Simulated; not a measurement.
# GaCO (quartet): PBE, r2SCAN, PBE0, B3LYP, CAM-B3LYP over vertical spin and charge gaps and displaced geometries, cc-pVDZ, part 2 of 3

Gaussian basis; cc-pVDZ, all electrons in the functionals. The steps go on from the part before.

**17. PBE0, charge 0, doublet**

Input file in.yaml:

```yaml
crystal:
  periodic: [false, false, false]
  atoms:
    - {symbol: Ga, position_ang: [0.000000, 0.000000, 1.613200]}
    - {symbol: C, position_ang: [0.000000, 0.000000, -0.226200]}
    - {symbol: O, position_ang: [0.000000, 0.000000, -1.387000]}
basis:
  gaussian: {orbitals: cc-pVDZ}
magnetization: {spin_polarized: true, initial_magnetization: 1}
hamiltonian: {xc: {name: PBE0}}
output: {forces: true, orbitals: {seedname: orbitals}}
```

Started as:

```bash
$ dft run in.yaml --threads 1 --pin off --events-out ev --progress --plain --max-ram 2393MiB
```

Log:

```text
Functional definition: PBE0
  name "PBE0"
  cite "Adamo & Barone, J. Chem. Phys. 110, 6158 (1999) doi:10.1063/1.478522"
  cite "Perdew, Burke & Ernzerhof, Phys. Rev. Lett. 77, 3865 (1996) doi:10.1103/PhysRevLett.77.3865"
  parent pbe
  parameter a = 0.25
  parameter kappa = 0.804
  parameter beta = 0.06672455060314922
  exchange = (1 - a)*pbe_x(kappa = kappa, mu = beta*pi^2/3) + a*exact_x
  correlation = pbe_c(beta = beta)
586 factors; integrals over basis functions are off by at most 1.3e-3 eV
mean field evaluation 1: about -55447.0535 eV, gradient 2.0e1 eV
mean field evaluation 2: about -55443.0412 eV, gradient 3.8e1 eV
mean field evaluation 4: about -55448.8691 eV, gradient 1.5e0 eV
mean field evaluation 8: about -55448.9705 eV, gradient 1.7e-1 eV
mean field evaluation 16: about -55448.9708 eV, gradient 1.4e-4 eV
mean field -55448.97075297 eV, -2037.7120905094 hartree, gradient 3.0e-5 eV, S^2 0.752819; 1 other end points of the search recorded, 0 dependent functions left out
the calculation of the forces begins
reference -55448.97077401 eV, -2037.7120912825 hartree; 23, 22 occupied and 32, 33 virtual orbitals, 586 factors
Total energy: -55448.97077401 eV, -2037.7120912825 hartree
Atom 0 at     0.000000     0.000000     1.613200 Å, force    -0.000000    -0.000000     4.324901 eV/Å
Atom 1 at     0.000000     0.000000    -0.226200 Å, force     0.000000     0.000000    -4.199847 eV/Å
Atom 2 at     0.000000     0.000000    -1.387000 Å, force    -0.000000    -0.000000    -0.125055 eV/Å
Dipole moment:     0.000000    -0.000000    -0.108772 e Å
```

Wall time 2.5 s (1 thread of Arm Neoverse V2, shared host).

From the report: ⟨S²⟩ of the determinant 0.753 (pure doublet: 0.75).

From charge 0, quartet: -33.0 kcal/mol.

**18. PBE0, charge 0, sextet**

in.yaml, as its differences from that of step 17:

```diff
@@ -8,3 +8,3 @@
   gaussian: {orbitals: cc-pVDZ}
-magnetization: {spin_polarized: true, initial_magnetization: 1}
+magnetization: {spin_polarized: true, initial_magnetization: 5}
 hamiltonian: {xc: {name: PBE0}}
```

Launched as before.

Log:

```text
Functional definition: PBE0
  name "PBE0"
  cite "Adamo & Barone, J. Chem. Phys. 110, 6158 (1999) doi:10.1063/1.478522"
  cite "Perdew, Burke & Ernzerhof, Phys. Rev. Lett. 77, 3865 (1996) doi:10.1103/PhysRevLett.77.3865"
  parent pbe
  parameter a = 0.25
  parameter kappa = 0.804
  parameter beta = 0.06672455060314922
  exchange = (1 - a)*pbe_x(kappa = kappa, mu = beta*pi^2/3) + a*exact_x
  correlation = pbe_c(beta = beta)
586 factors; integrals over basis functions are off by at most 1.3e-3 eV
mean field evaluation 1: about -55437.3622 eV, gradient 1.7e1 eV
mean field evaluation 2: about -55436.2381 eV, gradient 2.1e1 eV
mean field evaluation 4: about -55439.1608 eV, gradient 6.2e-1 eV
mean field evaluation 8: about -55439.2692 eV, gradient 1.0e-1 eV
mean field evaluation 16: about -55439.2693 eV, gradient 6.1e-5 eV
mean field -55439.26927363 eV, -2037.3555677194 hartree, gradient 1.6e-5 eV, S^2 8.758380; 1 other end points of the search recorded, 0 dependent functions left out
the calculation of the forces begins
reference -55439.26929691 eV, -2037.3555685752 hartree; 25, 20 occupied and 30, 35 virtual orbitals, 586 factors
Total energy: -55439.26929691 eV, -2037.3555685752 hartree
Atom 0 at     0.000000     0.000000     1.613200 Å, force    -0.000000     0.000000     2.031192 eV/Å
Atom 1 at     0.000000     0.000000    -0.226200 Å, force     0.000000    -0.000000    16.258810 eV/Å
Atom 2 at     0.000000     0.000000    -1.387000 Å, force    -0.000000     0.000000   -18.290002 eV/Å
Dipole moment:    -0.000000    -0.000000    -0.315090 e Å
```

Wall time 2.6 s (1 thread of Arm Neoverse V2, shared host).

From the report: ⟨S²⟩ of the determinant 8.758 (pure sextet: 8.75).

From charge 0, quartet: +190.7 kcal/mol.

**19. PBE0, charge 1, triplet**

in.yaml, as its differences from that of step 18:

```diff
@@ -8,4 +8,5 @@
   gaussian: {orbitals: cc-pVDZ}
-magnetization: {spin_polarized: true, initial_magnetization: 5}
+total_charge: 1
+magnetization: {spin_polarized: true, initial_magnetization: 2}
 hamiltonian: {xc: {name: PBE0}}
-output: {forces: true, orbitals: {seedname: orbitals}}
+output: {orbitals: {seedname: orbitals}}
```

The command is unchanged.

Log, shortened:

```text
Functional definition: PBE0
  name "PBE0"
  cite "Adamo & Barone, J. Chem. Phys. 110, 6158 (1999) doi:10.1063/1.478522"
  cite "Perdew, Burke & Ernzerhof, Phys. Rev. Lett. 77, 3865 (1996) doi:10.1103/PhysRevLett.77.3865"
  parent pbe
[...]
586 factors; integrals over basis functions are off by at most 1.3e-3 eV
[...]
mean field -55439.86050742 eV, -2037.3772951607 hartree, gradient 5.4e-5 eV, S^2 2.002662; 2 other end points of the search recorded, 0 dependent functions left out
reference -55439.86053238 eV, -2037.3772960780 hartree; 23, 21 occupied and 32, 34 virtual orbitals, 586 factors
Total energy: -55439.86053238 eV, -2037.3772960780 hartree
```

Wall time 3.6 s (1 thread of Arm Neoverse V2, shared host).

From the report: ⟨S²⟩ of the determinant 2.003 (pure triplet: 2.00).

From charge 0, quartet: +177.1 kcal/mol.

**20. PBE0, charge 1, quintet**

in.yaml, as its differences from that of step 19:

```diff
@@ -9,3 +9,3 @@
 total_charge: 1
-magnetization: {spin_polarized: true, initial_magnetization: 2}
+magnetization: {spin_polarized: true, initial_magnetization: 4}
 hamiltonian: {xc: {name: PBE0}}
```

Same command.

Log, shortened:

```text
Functional definition: PBE0
  name "PBE0"
  cite "Adamo & Barone, J. Chem. Phys. 110, 6158 (1999) doi:10.1063/1.478522"
  cite "Perdew, Burke & Ernzerhof, Phys. Rev. Lett. 77, 3865 (1996) doi:10.1103/PhysRevLett.77.3865"
  parent pbe
[...]
586 factors; integrals over basis functions are off by at most 1.3e-3 eV
[...]
mean field -55434.21303108 eV, -2037.1697542331 hartree, gradient 8.8e-5 eV, S^2 6.007252; 2 other end points of the search recorded, 0 dependent functions left out
reference -55434.21305595 eV, -2037.1697551470 hartree; 24, 20 occupied and 31, 35 virtual orbitals, 586 factors
Total energy: -55434.21305595 eV, -2037.1697551470 hartree
```

Run time: 3.9 s. Hardware: 1 thread of Arm Neoverse V2, shared host.

From the report: ⟨S²⟩ of the determinant 6.007 (pure quintet: 6.00).

From charge 0, quartet: +307.3 kcal/mol.

Orbitals, density, ELF and potential are computed afterwards from the orbital file.

Frontier orbitals at PBE0/cc-pVDZ (alpha spin), with the share of their density that lies nearest to each atom:

```csv
orbital,energy (eV),lies on
HOMO-1,-13.03,C2 58 %; Ga1 23 %; O3 19 %
HOMO,-12.27,C2 48 %; Ga1 32 %; O3 20 %
LUMO,-7.20,Ga1 76 %; C2 19 %
```

ELF in a plane through or near 3 of the atoms.

Values, 10 rows by 14 columns:
```
0.00 0.00 0.00 0.00 0.00 0.00 0.00 0.00 0.00 0.00 0.00 0.00 0.00 0.00
0.00 0.00 0.00 0.00 0.00 0.00 0.04 0.14 0.09 0.10 0.15 0.11 0.01 0.00
0.00 0.00 0.00 0.02 0.03 0.01 0.08 0.42 0.28 0.22 0.33 0.50 0.11 0.00
0.00 0.00 0.01 0.32 0.50 0.14 0.27 0.79 0.33 0.16 0.20 0.45 0.65 0.04
0.00 0.00 0.06 0.73 0.84 0.62 0.37 0.78 0.22 0.60 0.47 0.29 0.83 0.17
0.00 0.00 0.07 0.79 0.74 0.46 0.19 0.62 0.19 0.50 0.68 0.25 0.84 0.22
0.00 0.00 0.03 0.57 0.76 0.44 0.40 0.85 0.29 0.25 0.20 0.36 0.79 0.10
0.00 0.00 0.00 0.11 0.18 0.03 0.15 0.63 0.35 0.20 0.26 0.57 0.36 0.01
0.00 0.00 0.00 0.00 0.01 0.00 0.07 0.32 0.22 0.20 0.31 0.37 0.05 0.00
0.00 0.00 0.00 0.00 0.00 0.00 0.01 0.03 0.02 0.03 0.03 0.01 0.00 0.00
```
The map spans 8.4 Å across and 5.2 Å up, centred on the molecule. Atoms in the plane (x, y in Å): Ga1 (1.6, 0.0), C2 (-0.2, 0.0), O3 (-1.4, 0.0).

On the surface of density 0.002 e/bohr³ the electrostatic potential runs from 4.23 V near O3 to 7.59 V near Ga1.

The spin density lies nearest to C2 37 %; Ga1 34 %; O3 29 %.

**21. PBE0, displaced geometry v1**

Input file in.yaml:

```yaml
crystal:
  periodic: [false, false, false]
  atoms:
    - {symbol: Ga, position_ang: [-0.015433, -0.009008, 1.634840]}
    - {symbol: C, position_ang: [-0.016266, -0.025151, -0.215713]}
    - {symbol: O, position_ang: [0.031698, 0.034159, -1.419127]}
basis:
  gaussian: {orbitals: cc-pVDZ}
magnetization: {spin_polarized: true, initial_magnetization: 3}
hamiltonian: {xc: {name: PBE0}}
output: {forces: true, orbitals: {seedname: orbitals}}
```

Launched as before.

Log:

```text
Functional definition: PBE0
  name "PBE0"
  cite "Adamo & Barone, J. Chem. Phys. 110, 6158 (1999) doi:10.1063/1.478522"
  cite "Perdew, Burke & Ernzerhof, Phys. Rev. Lett. 77, 3865 (1996) doi:10.1103/PhysRevLett.77.3865"
  parent pbe
  parameter a = 0.25
  parameter kappa = 0.804
  parameter beta = 0.06672455060314922
  exchange = (1 - a)*pbe_x(kappa = kappa, mu = beta*pi^2/3) + a*exact_x
  correlation = pbe_c(beta = beta)
586 factors; integrals over basis functions are off by at most 1.2e-3 eV
mean field evaluation 1: about -55440.2393 eV, gradient 3.2e1 eV
mean field evaluation 2: about -55330.6998 eV, gradient 1.3e2 eV
mean field evaluation 4: about -55446.3256 eV, gradient 1.6e1 eV
mean field evaluation 8: about -55447.4672 eV, gradient 8.8e-1 eV
mean field evaluation 16: about -55447.4743 eV, gradient 5.5e-4 eV
mean field -55447.47427889 eV, -2037.6570961012 hartree, gradient 2.3e-5 eV, S^2 3.753663; 0 other end points of the search recorded, 0 dependent functions left out
the calculation of the forces begins
reference -55447.47430337 eV, -2037.6570970007 hartree; 24, 21 occupied and 31, 34 virtual orbitals, 586 factors
Total energy: -55447.47430337 eV, -2037.6570970007 hartree
Atom 0 at    -0.015433    -0.009008     1.634840 Å, force    -0.046342    -0.068484    -0.221790 eV/Å
Atom 1 at    -0.016266    -0.025151    -0.215713 Å, force     0.244582     0.328027    -2.967945 eV/Å
Atom 2 at     0.031698     0.034159    -1.419127 Å, force    -0.198240    -0.259542     3.189735 eV/Å
Dipole moment:    -0.001701     0.001768     0.522069 e Å
```

It took 2.3 s on 1 thread of Arm Neoverse V2, shared host.

From the report: ⟨S²⟩ of the determinant 3.754 (pure quartet: 3.75).

From charge 0, quartet: +1.5 kcal/mol.

**22. PBE0, displaced geometry v2**

Input file in.yaml:

```yaml
crystal:
  periodic: [false, false, false]
  atoms:
    - {symbol: Ga, position_ang: [0.084376, 0.005225, 1.608198]}
    - {symbol: C, position_ang: [-0.080498, 0.013599, -0.219609]}
    - {symbol: O, position_ang: [-0.003878, -0.018825, -1.388589]}
basis:
  gaussian: {orbitals: cc-pVDZ}
magnetization: {spin_polarized: true, initial_magnetization: 3}
hamiltonian: {xc: {name: PBE0}}
output: {orbitals: {seedname: orbitals}}
```

The command is unchanged.

Log, shortened:

```text
Functional definition: PBE0
  name "PBE0"
  cite "Adamo & Barone, J. Chem. Phys. 110, 6158 (1999) doi:10.1063/1.478522"
  cite "Perdew, Burke & Ernzerhof, Phys. Rev. Lett. 77, 3865 (1996) doi:10.1103/PhysRevLett.77.3865"
  parent pbe
[...]
586 factors; integrals over basis functions are off by at most 1.3e-3 eV
[...]
mean field -55447.51320831 eV, -2037.6585267312 hartree, gradient 2.1e-5 eV, S^2 3.753365; 0 other end points of the search recorded, 0 dependent functions left out
reference -55447.51323287 eV, -2037.6585276338 hartree; 24, 21 occupied and 31, 34 virtual orbitals, 586 factors
Total energy: -55447.51323287 eV, -2037.6585276338 hartree
```

It took 1.9 s on 1 thread of Arm Neoverse V2, shared host.

From the report: ⟨S²⟩ of the determinant 3.753 (pure quartet: 3.75).

From charge 0, quartet: +0.6 kcal/mol.

**23. B3LYP, charge 0, quartet**

Input file in.yaml:

```yaml
crystal:
  periodic: [false, false, false]
  atoms:
    - {symbol: Ga, position_ang: [0.000000, 0.000000, 1.613200]}
    - {symbol: C, position_ang: [0.000000, 0.000000, -0.226200]}
    - {symbol: O, position_ang: [0.000000, 0.000000, -1.387000]}
basis:
  gaussian: {orbitals: cc-pVDZ}
magnetization: {spin_polarized: true, initial_magnetization: 3}
hamiltonian: {xc: {name: B3LYP}}
```

Same command.

Log, shortened:

```text
Functional definition: B3LYP
  name "B3LYP"
  cite "Stephens, Devlin, Chabalowski & Frisch, J. Phys. Chem. 98, 11623 (1994) doi:10.1021/j100096a001"
  cite "Becke, Phys. Rev. A 38, 3098 (1988) doi:10.1103/PhysRevA.38.3098"
  cite "Lee, Yang & Parr, Phys. Rev. B 37, 785 (1988) doi:10.1103/PhysRevB.37.785"
  cite "Vosko, Wilk & Nusair, Can. J. Phys. 58, 1200 (1980) doi:10.1139/p80-159"
[...]
586 factors; integrals over basis functions are off by at most 1.3e-3 eV
[...]
mean field -55458.96772966 eV, -2038.0794726265 hartree, gradient 6.5e-6 eV, S^2 3.752483; 0 other end points of the search recorded, 0 dependent functions left out
reference -55458.96791025 eV, -2038.0794792629 hartree; 24, 21 occupied and 31, 34 virtual orbitals, 586 factors
Total energy: -55458.96791025 eV, -2038.0794792629 hartree
```

It took 1.8 s on 1 thread of Arm Neoverse V2, shared host.

From the report: ⟨S²⟩ of the determinant 3.752 (pure quartet: 3.75).

**24. B3LYP, charge 0, doublet**

in.yaml, as its differences from that of step 23:

```diff
@@ -8,3 +8,3 @@
   gaussian: {orbitals: cc-pVDZ}
-magnetization: {spin_polarized: true, initial_magnetization: 3}
+magnetization: {spin_polarized: true, initial_magnetization: 1}
 hamiltonian: {xc: {name: B3LYP}}
```

The command is unchanged.

Log, shortened:

```text
Functional definition: B3LYP
  name "B3LYP"
  cite "Stephens, Devlin, Chabalowski & Frisch, J. Phys. Chem. 98, 11623 (1994) doi:10.1021/j100096a001"
  cite "Becke, Phys. Rev. A 38, 3098 (1988) doi:10.1103/PhysRevA.38.3098"
  cite "Lee, Yang & Parr, Phys. Rev. B 37, 785 (1988) doi:10.1103/PhysRevB.37.785"
  cite "Vosko, Wilk & Nusair, Can. J. Phys. 58, 1200 (1980) doi:10.1139/p80-159"
[...]
586 factors; integrals over basis functions are off by at most 1.3e-3 eV
[...]
mean field -55460.71976254 eV, -2038.1438586472 hartree, gradient 2.7e-5 eV, S^2 0.751951; 3 other end points of the search recorded, 0 dependent functions left out
reference -55460.71993482 eV, -2038.1438649785 hartree; 23, 22 occupied and 32, 33 virtual orbitals, 586 factors
Total energy: -55460.71993482 eV, -2038.1438649785 hartree
```

Wall time 3.4 s (1 thread of Arm Neoverse V2, shared host).

From the report: ⟨S²⟩ of the determinant 0.752 (pure doublet: 0.75).

From charge 0, quartet: -40.4 kcal/mol.

**25. B3LYP, charge 0, sextet**

in.yaml, as its differences from that of step 24:

```diff
@@ -8,3 +8,3 @@
   gaussian: {orbitals: cc-pVDZ}
-magnetization: {spin_polarized: true, initial_magnetization: 1}
+magnetization: {spin_polarized: true, initial_magnetization: 5}
 hamiltonian: {xc: {name: B3LYP}}
```

The command is unchanged.

Log, shortened:

```text
Functional definition: B3LYP
  name "B3LYP"
  cite "Stephens, Devlin, Chabalowski & Frisch, J. Phys. Chem. 98, 11623 (1994) doi:10.1021/j100096a001"
  cite "Becke, Phys. Rev. A 38, 3098 (1988) doi:10.1103/PhysRevA.38.3098"
  cite "Lee, Yang & Parr, Phys. Rev. B 37, 785 (1988) doi:10.1103/PhysRevB.37.785"
  cite "Vosko, Wilk & Nusair, Can. J. Phys. 58, 1200 (1980) doi:10.1139/p80-159"
[...]
586 factors; integrals over basis functions are off by at most 1.3e-3 eV
[...]
mean field -55450.49816832 eV, -2037.7682219882 hartree, gradient 3.8e-6 eV, S^2 8.757055; 6 other end points of the search recorded, 0 dependent functions left out
reference -55450.49834379 eV, -2037.7682284366 hartree; 25, 20 occupied and 30, 35 virtual orbitals, 586 factors
Total energy: -55450.49834379 eV, -2037.7682284366 hartree
```

Wall time 7 s (1 thread of Arm Neoverse V2, shared host).

From the report: ⟨S²⟩ of the determinant 8.757 (pure sextet: 8.75).

From charge 0, quartet: +195.3 kcal/mol.

**26. B3LYP, charge 1, triplet**

in.yaml, as its differences from that of step 25:

```diff
@@ -8,3 +8,4 @@
   gaussian: {orbitals: cc-pVDZ}
-magnetization: {spin_polarized: true, initial_magnetization: 5}
+total_charge: 1
+magnetization: {spin_polarized: true, initial_magnetization: 2}
 hamiltonian: {xc: {name: B3LYP}}
```

The command is unchanged.

Log, shortened:

```text
Functional definition: B3LYP
  name "B3LYP"
  cite "Stephens, Devlin, Chabalowski & Frisch, J. Phys. Chem. 98, 11623 (1994) doi:10.1021/j100096a001"
  cite "Becke, Phys. Rev. A 38, 3098 (1988) doi:10.1103/PhysRevA.38.3098"
  cite "Lee, Yang & Parr, Phys. Rev. B 37, 785 (1988) doi:10.1103/PhysRevB.37.785"
  cite "Vosko, Wilk & Nusair, Can. J. Phys. 58, 1200 (1980) doi:10.1139/p80-159"
[...]
586 factors; integrals over basis functions are off by at most 1.3e-3 eV
[...]
mean field -55451.37143016 eV, -2037.8003137689 hartree, gradient 5.0e-5 eV, S^2 2.002177; 4 other end points of the search recorded, 0 dependent functions left out
reference -55451.37161041 eV, -2037.8003203928 hartree; 23, 21 occupied and 32, 34 virtual orbitals, 586 factors
Total energy: -55451.37161041 eV, -2037.8003203928 hartree
```

Run time: 4.4 s. Hardware: 1 thread of Arm Neoverse V2, shared host.

From the report: ⟨S²⟩ of the determinant 2.002 (pure triplet: 2.00).

From charge 0, quartet: +175.2 kcal/mol.

**27. B3LYP, charge 1, quintet**

in.yaml, as its differences from that of step 26:

```diff
@@ -9,3 +9,3 @@
 total_charge: 1
-magnetization: {spin_polarized: true, initial_magnetization: 2}
+magnetization: {spin_polarized: true, initial_magnetization: 4}
 hamiltonian: {xc: {name: B3LYP}}
```

The command is unchanged.

Log, shortened:

```text
Functional definition: B3LYP
  name "B3LYP"
  cite "Stephens, Devlin, Chabalowski & Frisch, J. Phys. Chem. 98, 11623 (1994) doi:10.1021/j100096a001"
  cite "Becke, Phys. Rev. A 38, 3098 (1988) doi:10.1103/PhysRevA.38.3098"
  cite "Lee, Yang & Parr, Phys. Rev. B 37, 785 (1988) doi:10.1103/PhysRevB.37.785"
  cite "Vosko, Wilk & Nusair, Can. J. Phys. 58, 1200 (1980) doi:10.1139/p80-159"
[...]
586 factors; integrals over basis functions are off by at most 1.3e-3 eV
[...]
mean field -55445.55805785 eV, -2037.5866762771 hartree, gradient 4.9e-6 eV, S^2 6.006163; 2 other end points of the search recorded, 0 dependent functions left out
reference -55445.55823606 eV, -2037.5866828259 hartree; 24, 20 occupied and 31, 35 virtual orbitals, 586 factors
Total energy: -55445.55823606 eV, -2037.5866828259 hartree
```

It took 3.8 s on 1 thread of Arm Neoverse V2, shared host.

From the report: ⟨S²⟩ of the determinant 6.006 (pure quintet: 6.00).

From charge 0, quartet: +309.2 kcal/mol.

**28. B3LYP, displaced geometry v1**

Input file in.yaml:

```yaml
crystal:
  periodic: [false, false, false]
  atoms:
    - {symbol: Ga, position_ang: [-0.015433, -0.009008, 1.634840]}
    - {symbol: C, position_ang: [-0.016266, -0.025151, -0.215713]}
    - {symbol: O, position_ang: [0.031698, 0.034159, -1.419127]}
basis:
  gaussian: {orbitals: cc-pVDZ}
magnetization: {spin_polarized: true, initial_magnetization: 3}
hamiltonian: {xc: {name: B3LYP}}
```

The command is unchanged.

Log, shortened:

```text
Functional definition: B3LYP
  name "B3LYP"
  cite "Stephens, Devlin, Chabalowski & Frisch, J. Phys. Chem. 98, 11623 (1994) doi:10.1021/j100096a001"
  cite "Becke, Phys. Rev. A 38, 3098 (1988) doi:10.1103/PhysRevA.38.3098"
  cite "Lee, Yang & Parr, Phys. Rev. B 37, 785 (1988) doi:10.1103/PhysRevB.37.785"
  cite "Vosko, Wilk & Nusair, Can. J. Phys. 58, 1200 (1980) doi:10.1139/p80-159"
[...]
586 factors; integrals over basis functions are off by at most 1.2e-3 eV
[...]
mean field -55458.93257803 eV, -2038.0781808281 hartree, gradient 3.1e-5 eV, S^2 3.752962; 0 other end points of the search recorded, 0 dependent functions left out
reference -55458.93275912 eV, -2038.0781874828 hartree; 24, 21 occupied and 31, 34 virtual orbitals, 586 factors
Total energy: -55458.93275912 eV, -2038.0781874828 hartree
```

Run time: 1.9 s. Hardware: 1 thread of Arm Neoverse V2, shared host.

From the report: ⟨S²⟩ of the determinant 3.753 (pure quartet: 3.75).

From charge 0, quartet: +0.8 kcal/mol.

**29. B3LYP, displaced geometry v2**

Input file in.yaml:

```yaml
crystal:
  periodic: [false, false, false]
  atoms:
    - {symbol: Ga, position_ang: [0.084376, 0.005225, 1.608198]}
    - {symbol: C, position_ang: [-0.080498, 0.013599, -0.219609]}
    - {symbol: O, position_ang: [-0.003878, -0.018825, -1.388589]}
basis:
  gaussian: {orbitals: cc-pVDZ}
magnetization: {spin_polarized: true, initial_magnetization: 3}
hamiltonian: {xc: {name: B3LYP}}
```

Launched as before.

Log, shortened:

```text
Functional definition: B3LYP
  name "B3LYP"
  cite "Stephens, Devlin, Chabalowski & Frisch, J. Phys. Chem. 98, 11623 (1994) doi:10.1021/j100096a001"
  cite "Becke, Phys. Rev. A 38, 3098 (1988) doi:10.1103/PhysRevA.38.3098"
  cite "Lee, Yang & Parr, Phys. Rev. B 37, 785 (1988) doi:10.1103/PhysRevB.37.785"
  cite "Vosko, Wilk & Nusair, Can. J. Phys. 58, 1200 (1980) doi:10.1139/p80-159"
[...]
586 factors; integrals over basis functions are off by at most 1.3e-3 eV
[...]
mean field -55458.94688704 eV, -2038.0787066743 hartree, gradient 2.1e-5 eV, S^2 3.752679; 0 other end points of the search recorded, 0 dependent functions left out
reference -55458.94706735 eV, -2038.0787133007 hartree; 24, 21 occupied and 31, 34 virtual orbitals, 586 factors
Total energy: -55458.94706735 eV, -2038.0787133007 hartree
```

It took 1.9 s on 1 thread of Arm Neoverse V2, shared host.

From the report: ⟨S²⟩ of the determinant 3.753 (pure quartet: 3.75).

From charge 0, quartet: +0.5 kcal/mol.

(Continued in part 3 of 3.)
